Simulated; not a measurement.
# In2O3: Ga on a In site, part 2 of 4

Aim: put Ga on a In site into a supercell of In2O3 (R-3c host), relax it, and see where its spin, its levels and any extra charge sit.

DFT PBE, scalar-relativistic, plane waves, PAW.

### 3 Relaxing the defect cell


The input, input.yaml:

```yaml
crystal:
  lattice:
    - [-5.487, -3.167921, 4.836667]
    - [5.487, -3.167921, 4.836667]
    - [0.0, 6.335842, 4.836667]
  atoms:
    - { symbol: Ga, position: [0.3622408219, 0.357019104, 0.3609939111], spin: 0.5 }
    - { symbol: In, position: [0.85731, 0.85731, 0.35731] }
    - { symbol: In, position: [0.85731, 0.35731, 0.85731] }
    - { symbol: In, position: [0.35731, 0.85731, 0.85731] }
    - { symbol: In, position: [0.1411555075, 0.1388125611, 0.1390894731] }
    - { symbol: In, position: [0.64269, 0.64269, 0.14269] }
    - { symbol: In, position: [0.64269, 0.14269, 0.64269] }
    - { symbol: In, position: [0.14269, 0.64269, 0.64269] }
    - { symbol: In, position: [0.64269, 0.64269, 0.64269] }
    - { symbol: In, position: [0.14269, 0.14269, 0.64269] }
    - { symbol: In, position: [0.14269, 0.64269, 0.14269] }
    - { symbol: In, position: [0.64269, 0.14269, 0.14269] }
    - { symbol: In, position: [0.85731, 0.85731, 0.85731] }
    - { symbol: In, position: [0.35731, 0.35731, 0.85731] }
    - { symbol: In, position: [0.35731, 0.85731, 0.35731] }
    - { symbol: In, position: [0.85731, 0.35731, 0.35731] }
    - { symbol: O, position: [0.601, 0.399, 0.75] }
    - { symbol: O, position: [0.101, 0.899, 0.75] }
    - { symbol: O, position: [0.0941419467, 0.406188225, 0.2476728088] }
    - { symbol: O, position: [0.601, 0.899, 0.25] }
    - { symbol: O, position: [0.75, 0.601, 0.399] }
    - { symbol: O, position: [0.2472691322, 0.0968765373, 0.3952679544] }
    - { symbol: O, position: [0.25, 0.601, 0.899] }
    - { symbol: O, position: [0.75, 0.101, 0.899] }
    - { symbol: O, position: [0.399, 0.75, 0.601] }
    - { symbol: O, position: [0.899, 0.25, 0.601] }
    - { symbol: O, position: [0.899, 0.75, 0.101] }
    - { symbol: O, position: [0.3993850954, 0.2523658717, 0.1006780669] }
    - { symbol: O, position: [0.4008787959, 0.60095868, 0.2588200179], spin: 0.5 }
    - { symbol: O, position: [0.899, 0.101, 0.25] }
    - { symbol: O, position: [0.899, 0.601, 0.75] }
    - { symbol: O, position: [0.399, 0.101, 0.75] }
    - { symbol: O, position: [0.2548043086, 0.3996568081, 0.6018146014], spin: 0.5 }
    - { symbol: O, position: [0.75, 0.899, 0.601] }
    - { symbol: O, position: [0.75, 0.399, 0.101] }
    - { symbol: O, position: [0.25, 0.899, 0.101] }
    - { symbol: O, position: [0.6050801026, 0.2527711415, 0.3954875413], spin: 0.5 }
    - { symbol: O, position: [0.101, 0.75, 0.399] }
    - { symbol: O, position: [0.101, 0.25, 0.899] }
    - { symbol: O, position: [0.601, 0.75, 0.899] }
magnetization:
  spin_polarized: true
basis:
  ecutwfc: 420
  fft_grid_basis: typed
kpoints:
  mp_grid: { grid: [3, 3, 3] }
hamiltonian:
  xc: pbe
  pseudopotentials: { kind: paw }
scf:
  occupations: { method: gaussian, width: 0.05 }
output:
  forces: true
  stress: false
  eigenvalues: false
  bader: false
  write_density: false
  volumetric_format: npy
  populations: true
relax:
  adjacent_minimum: "off"
  max_steps: 30
  f_tol: 0.05
```

Command:

```bash
$ dft run input.yaml --threads 4 --pin off --max-ram 10240MiB --backend cpu --events-out ev --progress --plain --runs-dir out
```

The log of the run:

```text
settings of this run that can trade accuracy for cost: output.eigenvalues: false. Do not mix this run's numbers with those of runs without the same settings; the input reference describes each key
Warning: RAYON_NUM_THREADS=4 ignored (pool sized by the plan → 4); use --threads N
Engine: dft, aarch64-unknown-linux-gnu
Pseudopotentials: kind: paw
Pseudopotential: Ga, paw, valence charge 13, recommended cutoff 420 eV (normal), Ga.paw
Pseudopotential: In, paw, valence charge 13, recommended cutoff 420 eV (normal), In.paw
Pseudopotential: O, paw, valence charge 6, recommended cutoff 420 eV (normal), O.paw
Functional definition: PBE
  parameter kappa = 0.804
  parameter beta = 0.06672455060314922
  exchange = pbe_x(kappa = kappa, mu = beta*pi^2/3)
  correlation = pbe_c(beta = beta)
Crystal: 40 atoms, lattice volume = 504.437 Å³
Basis set: ecut = 420 eV, 9899 PW (Γ), exchange–correlation on 108×108×108 points (8 copies of the dense FFT grid, shifted against one another)
Bands: 217, of which v1, the nominal top of the filled ones, is band 176 counted from 1 (175 counted from 0)
Symmetry: 1 space group operations
Space group: P1 (ITA 1), of the structure as read, at distance tolerance 8.0e-5 Å
Magnetic group: BNS 1.1 (UNI 1), of the structure as read, at distance tolerance 8.0e-5 Å
k-points: 14 of 27 (time reversal used)
Non-local potential: Ga, projectors of the file, l = 0: 2, l = 1: 2, l = 2: 3, l = 3: 1
Non-local potential: In, projectors of the file, l = 0: 2, l = 1: 2, l = 2: 2, l = 3: 2
Non-local potential: O, projectors of the file, l = 0: 2, l = 1: 2, l = 2: 1
PAW form: soft (Blöchl's): semilocal exchange-correlation on the pseudo side does not see the compensation charge
PAW one-centre angular grid: Ga, 590 points (default); XC on 64 Gauss nodes
PAW one-centre angular grid: In, 590 points (default); XC on 64 Gauss nodes
PAW one-centre angular grid: O, 110 points (default); XC on 64 Gauss nodes
Initial density: superposition of atomic densities (chi_scale 0.1, normalization cell, long waves kept (reshape's long-wave potential 0.06 eV rms))
Starting moments: Σ|m| = 2 μB on 4 of 40 sites
Initial wavefunctions: pseudopotential atomic-orbital guess
Functional: x = pbe(κ = 0.804, μ = 0.2195149727645171), c = pbe(β = 0.06672455060314922)
SCF iter   1: F=—  HF=-101375.062478 eV  |F-HF|=—  |Δ(HF+E_count)|=         —  Δρ=4.20e-2 (↑3.71e-2 ↓4.20e-2)  dr2=1.88e1  dr2_m=9.68e-1  M=0.000 μB ∫|m|=0.465 μB  β_m=0.30  ethr=3.10e-3  ⟨swp⟩=5.8  Hψ=22215  notcnv=0  defer=138
preconditioner: auto → Resta (q_TF=auto, 2.569 Å⁻¹)  ε∞=4.3  [insulator: Δε(μ)=1.256 eV  Ē_g=16.965 eV  σ=0.050 eV  W_gap=1.00  n_scr=152 (ndim 8)  ℏωp=31.0 eV  f_vac=0.000  D(μ)=0.00/eV (n_scr^D=0)  ε∞_Penn≈4.3]
spin=Collinear: Resta preconditioning applied to the charge; magnetization (m = ρ↑ − ρ↓) channel mixes plain (no charge-response kernel on spin).
SCF iter   2: F=—  HF=-101372.295539 eV  |F-HF|=—  |Δ(HF+E_count)|=    2.77e0  Δρ=2.88e-2 (↑2.55e-2 ↓2.88e-2)  dr2=8.43e0  dr2_m=5.13e-1  M=0.000 μB ∫|m|=0.364 μB  β_m=0.30  ethr=3.10e-3  ⟨swp⟩=2.0  Hψ=7142  notcnv=0  defer=1004
SCF iter   3: F=—  HF=-101370.162276 eV  |F-HF|=—  |Δ(HF+E_count)|=    2.13e0  Δρ=1.05e-2 (↑1.05e-2 ↓1.04e-2)  dr2=5.48e-1  dr2_m=2.73e-1  M=0.000 μB ∫|m|=0.287 μB  β_m=0.30  ethr=2.40e-3  ⟨swp⟩=2.2  Hψ=9334  notcnv=0  defer=1006
SCF iter   4: F=—  HF=-101370.147417 eV  |F-HF|=—  |Δ(HF+E_count)|=   1.49e-2  Δρ=6.44e-3 (↑6.44e-3 ↓6.00e-3)  dr2=1.08e-1  dr2_m=1.47e-1  M=0.000 μB ∫|m|=0.226 μB  β_m=0.30  ethr=1.56e-4  ⟨swp⟩=2.0  Hψ=8473  notcnv=0  defer=1006
SCF iter   5: F=—  HF=-101370.199665 eV  |F-HF|=—  |Δ(HF+E_count)|=   5.22e-2  Δρ=4.49e-3 (↑4.49e-3 ↓4.34e-3)  dr2=3.66e-2  dr2_m=7.98e-2  M=0.000 μB ∫|m|=0.180 μB  β_m=0.30  ethr=3.06e-5  ⟨swp⟩=2.0  Hψ=7215  notcnv=0  defer=1006
SCF iter   6: F=—  HF=-101370.236463 eV  |F-HF|=—  |Δ(HF+E_count)|=   3.68e-2  Δρ=3.14e-3 (↑3.14e-3 ↓3.12e-3)  dr2=3.86e-3  dr2_m=4.40e-2  M=0.000 μB ∫|m|=0.143 μB  β_m=0.30  ethr=1.04e-5  ⟨swp⟩=2.5  Hψ=11112  notcnv=0  defer=1006
SCF iter   7: F=—  HF=-101370.242953 eV  |F-HF|=—  |Δ(HF+E_count)|=   6.49e-3  Δρ=2.36e-3 (↑2.36e-3 ↓2.27e-3)  dr2=8.99e-4  dr2_m=2.45e-2  M=0.000 μB ∫|m|=0.114 μB  β_m=0.30  ethr=1.10e-6  ⟨swp⟩=2.0  Hψ=8530  notcnv=0  defer=1006
Mixer restart at iter 7: flushing history
spin-set hold released at iteration 7 (site moments contracting): the magnetisation degrees of freedom join the quasi-Newton model from the next iteration; the mixer history was flushed
SCF iter   8: F=—  HF=-101370.246564 eV  |F-HF|=—  |Δ(HF+E_count)|=   3.61e-3  Δρ=1.76e-3 (↑1.76e-3 ↓1.72e-3)  dr2=5.18e-4  dr2_m=1.38e-2  M=0.000 μB ∫|m|=0.091 μB  β_m=0.65  ethr=2.55e-7  ⟨swp⟩=2.0  Hψ=9406  notcnv=0  defer=1006
SCF iter   9: F=—  HF=-101370.251956 eV  |F-HF|=—  |Δ(HF+E_count)|=   5.39e-3  Δρ=2.25e-4 (↑2.25e-4 ↓1.40e-4)  dr2=8.90e-5  dr2_m=1.39e-4  M=0.000 μB ∫|m|=0.016 μB  β_m=0.78  ethr=1.47e-7  ⟨swp⟩=3.0  Hψ=10680  notcnv=0  defer=1006
SCF iter  10: F=—  HF=-101370.252082 eV  |F-HF|=—  |Δ(HF+E_count)|=   1.26e-4  Δρ=1.26e-4 (↑5.88e-5 ↓1.26e-4)  dr2=1.16e-4  dr2_m=1.40e-5  M=0.000 μB ∫|m|=0.005 μB  β_m=0.73  ethr=1.78e-8  ⟨swp⟩=4.0  Hψ=17133  notcnv=0
SCF iter  11: F=—  HF=-101370.252075 eV  |F-HF|=—  |Δ(HF+E_count)|=   7.50e-6  Δρ=3.16e-5 (↑3.16e-5 ↓1.76e-5)  dr2=9.87e-6  dr2_m=6.91e-7  M=0.000 μB ∫|m|=0.001 μB  β_m=0.69  ethr=1.78e-8  ⟨swp⟩=1.9  Hψ=17064  notcnv=0
SCF iter  12: F=-101370.252075 eV  HF=-101370.252075 eV  |F-HF|=5.40e-7  |Δ(HF+E_count)|=   6.24e-7  Δρ=1.05e-5 (↑9.18e-6 ↓1.05e-5)  dr2=1.64e-6  dr2_m=1.70e-8  M=0.000 μB ∫|m|=0.000 μB  ethr=2.80e-9  ⟨swp⟩=3.0  Hψ=12245  notcnv=0
WARN: the starting moments were not kept: the SCF closed with an absolute magnetisation of 2.7e-4 μB, where they sum to 2 μB in size (4 sites). That is at most 0.1 of that sum. Measured as dr2_m measures the in/out step, that magnetisation stands 4.6e-9 eV from none, at or under the dr2_threshold of 6.3e-5 eV: it is no larger than a step whose dr2_m would equal this threshold. The system may hold no moment; this SCF shows only that its start led to no more than that. To try another start: raise the starting moments (crystal.atoms[].spin, magnetization.per_species, magnetization.initial_magnetization, or on a non-collinear deck that types none of these the spinor_matrix: blocks that start its atoms; where the total moment is fixed, keep their sum and leave initial_magnetization as it is; typed ones take the place of any that the run laid by itself, positive ones on a crystal's lanthanoids without a Hubbard term where scf.initial_density.shell_occupations: [] is typed) or, if the notice of its spin-set hold's release reads "site moments contracting" or "site moments show no strong build", lengthen the hold (scf.mixing.spin_hold: { on: { confirm: 4 } }). Each may lead to a state that holds a moment. A second SCF, from the converged charge density, with the starting moments and any scf.initial_density.shell_occupations laid on it anew, would have followed, and was not run: the deck does not ask for one (magnetization.retry_lost_moments is false, the default). To let it run, set magnetization.retry_lost_moments: true and run the deck again, where that key's refused combinations let it; where memory then withholds it, that run's warning says so.
SCF 1 converged in 12 iterations: F = -101370.252075 eV  dr2 = 1.64e-6
relax step   1: F+E_penalty+E_count = -101370.25207465 eV  Δ(F+E_penalty+E_count) = +0.000e0 eV  max|allowed force component| = 1.571e0 eV/Å  Δτ_max = 0.0000 Å  (12 SCF iters, dr2 threshold 6.25e-5 eV, accepted)
[... 16 lines left out ...]
relax step   2: F+E_penalty+E_count = -101370.94509762 eV  Δ(F+E_penalty+E_count) = -6.930e-1 eV  max|allowed force component| = 5.119e-1 eV/Å  Δτ_max = 0.1382 Å  (7 SCF iters, dr2 threshold 1.00e-4 eV, accepted)
[... 12 lines left out ...]
relax step   3: F+E_penalty+E_count = -101371.04342443 eV  Δ(F+E_penalty+E_count) = -9.833e-2 eV  max|allowed force component| = 9.370e-2 eV/Å  Δτ_max = 0.0586 Å  (7 SCF iters, dr2 threshold 1.64e-5 eV, accepted)
[... 13 lines left out ...]
relax step   4: F+E_penalty+E_count = -101371.04653936 eV  Δ(F+E_penalty+E_count) = -3.115e-3 eV  max|allowed force component| = 3.422e-2 eV/Å  Δτ_max = 0.0188 Å  (8 SCF iters, accepted)
SCF converged after 8 iterations
Magnetization: 0.0000 μB (176.0000 up, 176.0000 down)
Absolute magnetization: 0.0000 μB (∫|ρ↑−ρ↓|, with the PAW one-centre terms)
Spin contamination: 0.0000 ħ² per cell (⟨S²⟩ above its minimum at these occupations)
Per-site moments (μB) at R_I (Å): [(1.2767593162694447e-8, 0.8176185633953162), (-5.355759772469175e-10, 0.8750205926802728), (-4.723244761462804e-10, 0.8749757274450869), (-4.724667764813729e-10, 0.8750032214572039), (3.163529332009973e-9, 0.8837555007026171), (-3.112679751120313e-9, 0.8745911182020452), (-4.113063529232791e-9, 0.8746256703653144), (-3.818690459060295e-9, 0.8745856319962094), (-1.6902062814381308e-10, 0.8746184460169381), (3.081789786243773e-10, 0.8740012354641702), (8.808213631534803e-10, 0.8738930579245393), (4.492324486039615e-10, 0.8739959927978153), (-8.882712245978317e-11, 0.8781633179594475), (1.3675384978807775e-9, 0.8720189988489765), (8.628486901151389e-10, 0.8720686975579761), (1.2884260805324293e-9, 0.872061697331607), (-4.051776572538132e-9, 0.8720189988489765), (1.0964930575591238e-9, 0.8782000948580221), (-8.151998190924033e-8, 0.8738930579245393), (9.846961987449888e-9, 0.8727943241199454), (-3.799104834505696e-9, 0.872061697331607), (-7.588997096797e-8, 0.8740012354641702), (9.306358503154487e-9, 0.8728496455073775), (1.551702187972912e-9, 0.8781938711511528), (-3.346739360972566e-9, 0.8720686975579761), (9.685044964727267e-9, 0.8728051086939003), (1.2265431117819154e-9, 0.8781633179594475), (-8.280001719075444e-8, 0.8739959927978153), (5.662242235762524e-8, 0.8176185633953162), (7.1102884329605275e-9, 0.8762450719210768), (-3.2381711690383755e-10, 0.8763726662258242), (-5.436910522491333e-11, 0.8746256703653144), (6.52493938774297e-8, 0.8176972294018566), (1.044332309524668e-9, 0.8763741875001215), (1.5911028359297218e-9, 0.8745911182020452), (7.1429420731614116e-9, 0.8763104407594828), (6.7209171021989e-8, 0.8176356232612008), (1.042180086662141e-9, 0.8745856319962094), (7.213265624444161e-9, 0.8763262603209129), (-5.009244658167391e-10, 0.8764567602003503)]
Free energy (F): -101371.046539 eV
Harris-Foulkes:  -101371.046539 eV  (|F-HF|=3.61e-8)
Internal energy: -101371.046539 eV  (E = F + TS)
E sigma→0 (E₀):  -101371.046539 eV
Fermi energy:    9.417464 eV
--- Per-component energies (eV) ---
  E_band       = 84.022377
  E_kinetic    = 8005.448474
  E_local      = -24400.564615  (includes V_loc(G=0)·N_el)
  E_nonlocal   = 7159.512784
  E_hartree    = 9538.115900
  E_xc         = -5045.424225
  E_vxc        = -3783.246170  (∫ρ·V_xc dr)
  E_paw        = -68208.683517  (= ΣΔE_a)
  E_vpaw       = -5973.419749  (= ΣTr[D̂ρ^β])
  E_aug_tail   = 0.057989  (compensation charges beyond the density's cutoff)
  E_ewald      = -28419.509330
  E_smearing   = -0.000000  (= −TS)
  E_closure    = 0.000000  (closes the sum)
  Σ components = -101371.046539   (vs F -101371.046539, Δ=0.00e0)
--- Forces (eV/Å), atoms counted from 1 ---
  atom   1  Ga     0.00074477     0.00371501     0.03422384
  atom   2  In    -0.00306022    -0.00101551     0.00033340
  atom   3  In     0.00018959     0.00130587     0.00110571
  atom   4  In     0.00128975     0.00231737     0.00050769
  atom   5  In    -0.00035850    -0.00171893    -0.03210569
  atom   6  In     0.00090817    -0.00098107    -0.00589587
  atom   7  In     0.00217253    -0.00104071    -0.00364326
  atom   8  In    -0.00463552     0.00271555    -0.00448060
  atom   9  In    -0.00208855     0.00272217     0.00514490
  atom  10  In    -0.00017069     0.00843301     0.00319004
  atom  11  In     0.01192093    -0.00907003     0.00125070
  atom  12  In    -0.00930546    -0.00787465    -0.00123759
  atom  13  In    -0.00105334     0.00083920     0.00719733
  atom  14  In     0.00742280    -0.00429859    -0.00497086
  atom  15  In    -0.00592502    -0.00227680    -0.00809455
  atom  16  In     0.00307639     0.00587597    -0.00637675
  atom  17  O      0.00316956    -0.00130831     0.00010757
  atom  18  O     -0.00006691    -0.00352370     0.00355280
  atom  19  O     -0.00344001     0.00098654     0.00142044
  atom  20  O      0.00063039     0.00402799    -0.00020688
  atom  21  O     -0.00176606     0.00354915    -0.00161126
  atom  22  O      0.00072953    -0.00106408     0.00222125
  atom  23  O     -0.00363656    -0.00273477    -0.00168935
  atom  24  O      0.00328856     0.00246270     0.00481715
  atom  25  O     -0.00180081    -0.00538209    -0.00146728
  atom  26  O      0.00357342    -0.00251212    -0.00370836
  atom  27  O     -0.00240042     0.00352858     0.00433681
  atom  28  O      0.00141872    -0.00005109     0.00085944
  atom  29  O     -0.00758477     0.00498178    -0.00153539
  atom  30  O     -0.00157930    -0.00410203     0.00285762
  atom  31  O      0.00126291    -0.00033790    -0.00331759
  atom  32  O     -0.00112154    -0.00242473     0.00355282
  atom  33  O      0.00061442    -0.00795049    -0.00176375
  atom  34  O      0.00032549    -0.00214990    -0.00354010
  atom  35  O      0.00127924     0.00291646     0.00416719
  atom  36  O      0.00344593     0.00004817     0.00197817
  atom  37  O      0.00600963     0.00425401    -0.00055729
  atom  38  O     -0.00152491     0.00166079     0.00294219
  atom  39  O     -0.00187435     0.00437729     0.00122298
  atom  40  O     -0.00007902     0.00109156    -0.00082711
  max |Σ_I F_I| component: 3.95e-5 eV/Å
--- Relaxed structure (4 steps of the walk, 4 accepted, 0 SCFs on fresh bases) ---
  F+E_penalty+E_count = -101371.04653936 eV   max|allowed force component| = 3.422e-2 eV/Å
  atoms:
    - { symbol: Ga, position: [0.3547712817239883, 0.35476632144259584, 0.3545872380955562] }
    - { symbol: In, position: [0.8573671735409787, 0.8577853016294417, 0.3562170653002401] }
    - { symbol: In, position: [0.857783789289168, 0.35632959712875084, 0.857243175348687] }
    - { symbol: In, position: [0.35634973054309316, 0.8573634560834064, 0.8576508698481238] }
    - { symbol: In, position: [0.14409045929712616, 0.1440800162947885, 0.1439857684384767] }
    - { symbol: In, position: [0.6378340233894026, 0.6385444165436583, 0.14475044600561976] }
    - { symbol: In, position: [0.638546866813889, 0.14485270294824076, 0.6376887341231259] }
    - { symbol: In, position: [0.14485784018692682, 0.6378319272597048, 0.6384034459138701] }
    - { symbol: In, position: [0.642127216352349, 0.642127796120565, 0.6419865076295311] }
    - { symbol: In, position: [0.14539933118033188, 0.14468614580722816, 0.6376675223464829] }
    - { symbol: In, position: [0.14471852580537303, 0.6377694267509166, 0.14530421555598075] }
    - { symbol: In, position: [0.637800790304391, 0.1454194958572173, 0.14461529507970441] }
    - { symbol: In, position: [0.8580951563709159, 0.8581012041353823, 0.8579778364197509] }
    - { symbol: In, position: [0.3590726816403563, 0.35764268931872506, 0.8580837801580468] }
    - { symbol: In, position: [0.3576871785561068, 0.8582305710409623, 0.3589593830954826] }
    - { symbol: In, position: [0.8582358632348348, 0.3590577706975719, 0.3575594770268886] }
    - { symbol: O, position: [0.6028752545898729, 0.39819254880865584, 0.7513470677349124] }
    - { symbol: O, position: [0.10222616308251958, 0.8994540748239537, 0.7471634330039528] }
    - { symbol: O, position: [0.10935852207523752, 0.3952884657617033, 0.25936226710891913] }
    - { symbol: O, position: [0.6007281186723236, 0.8970050510253468, 0.24871992863463488] }
    - { symbol: O, position: [0.7515192743418675, 0.6028873549561649, 0.3980842079283773] }
    - { symbol: O, position: [0.2594827805867831, 0.10936349841883322, 0.39515389316604094] }
    - { symbol: O, position: [0.24885458497119473, 0.6007013497331748, 0.896907797071169] }
    - { symbol: O, position: [0.7472629281215066, 0.10222158085380478, 0.899337793585495] }
    - { symbol: O, position: [0.39820172353583305, 0.751478319636322, 0.6027797024542311] }
    - { symbol: O, position: [0.8970313102853451, 0.24886483299839107, 0.6006186068773561] }
    - { symbol: O, position: [0.8994811856231462, 0.7472877960437916, 0.10209015221594231] }
    - { symbol: O, position: [0.3952882937689373, 0.2594938107657324, 0.1092746512664321] }
    - { symbol: O, position: [0.3964490424187711, 0.5848810261538713, 0.26072821179577677] }
    - { symbol: O, position: [0.8965977830314802, 0.10408757100760802, 0.251684787328927] }
    - { symbol: O, position: [0.8998041820377578, 0.6011425690927525, 0.7475813039329625] }
    - { symbol: O, position: [0.39783132590511994, 0.10297829680667869, 0.7535810639705158] }
    - { symbol: O, position: [0.260863148289106, 0.39643434504396224, 0.5847129900501373] }
    - { symbol: O, position: [0.747704347920996, 0.8997812255203275, 0.6010507989970411] }
    - { symbol: O, position: [0.7537289947111644, 0.3978477435642136, 0.10284697355241162] }
    - { symbol: O, position: [0.2518037092011737, 0.8966094422431571, 0.10396692818281678] }
    - { symbol: O, position: [0.5848660663221429, 0.26086054033716854, 0.39630791661407905] }
    - { symbol: O, position: [0.10299670298876984, 0.7537445464264048, 0.3977075344050223] }
    - { symbol: O, position: [0.10410576041271608, 0.2517859293381533, 0.8964904061984267] }
    - { symbol: O, position: [0.6011565996770034, 0.747668170280672, 0.8996451984388514] }
--- Löwdin populations: 40 sites ---
  site symbol       q [e]    m [muB]
     0     Ga     12.0326     0.0000
     1     In     11.8244    -0.0000
     2     In     11.8244    -0.0000
     3     In     11.8244    -0.0000
     4     In     11.8168     0.0000
     5     In     11.8223    -0.0000
     6     In     11.8223    -0.0000
     7     In     11.8223    -0.0000
     8     In     11.8161    -0.0000
     9     In     11.8204     0.0000
    10     In     11.8204     0.0000
    11     In     11.8204     0.0000
    12     In     11.8251    -0.0000
    13     In     11.8278     0.0000
    14     In     11.8278     0.0000
    15     In     11.8277     0.0000
    16      O      6.7385    -0.0000
    17      O      6.7400     0.0000
    18      O      6.7167    -0.0000
    19      O      6.7390     0.0000
    20      O      6.7385    -0.0000
    21      O      6.7167    -0.0000
    22      O      6.7390     0.0000
    23      O      6.7400     0.0000
    24      O      6.7385    -0.0000
    25      O      6.7390     0.0000
    26      O      6.7400     0.0000
    27      O      6.7167    -0.0000
    28      O      6.7063     0.0000
    29      O      6.7401     0.0000
    30      O      6.7389    -0.0000
    31      O      6.7391    -0.0000
    32      O      6.7063     0.0000
    33      O      6.7389    -0.0000
    34      O      6.7391     0.0000
    35      O      6.7401     0.0000
    36      O      6.7063     0.0000
    37      O      6.7391     0.0000
    38      O      6.7401     0.0000
    39      O      6.7389    -0.0000
  spilling = 0.002979 (of n_electrons = 352.000000)
settings of this run that can trade accuracy for cost: output.eigenvalues: false. Do not mix this run's numbers with those of runs without the same settings; the input reference describes each key
```

Wall time 7.5 min (4 threads of Arm Neoverse V2, shared host); peak memory 3.7 GiB.

```tsv
step	energy from step 1 (eV)	largest force component (eV/Å)
1	0.000	1.571
2	-0.693	0.512
3	-0.791	0.094
4	-0.794	0.034
```

(Part 2 of 4 ends here.)
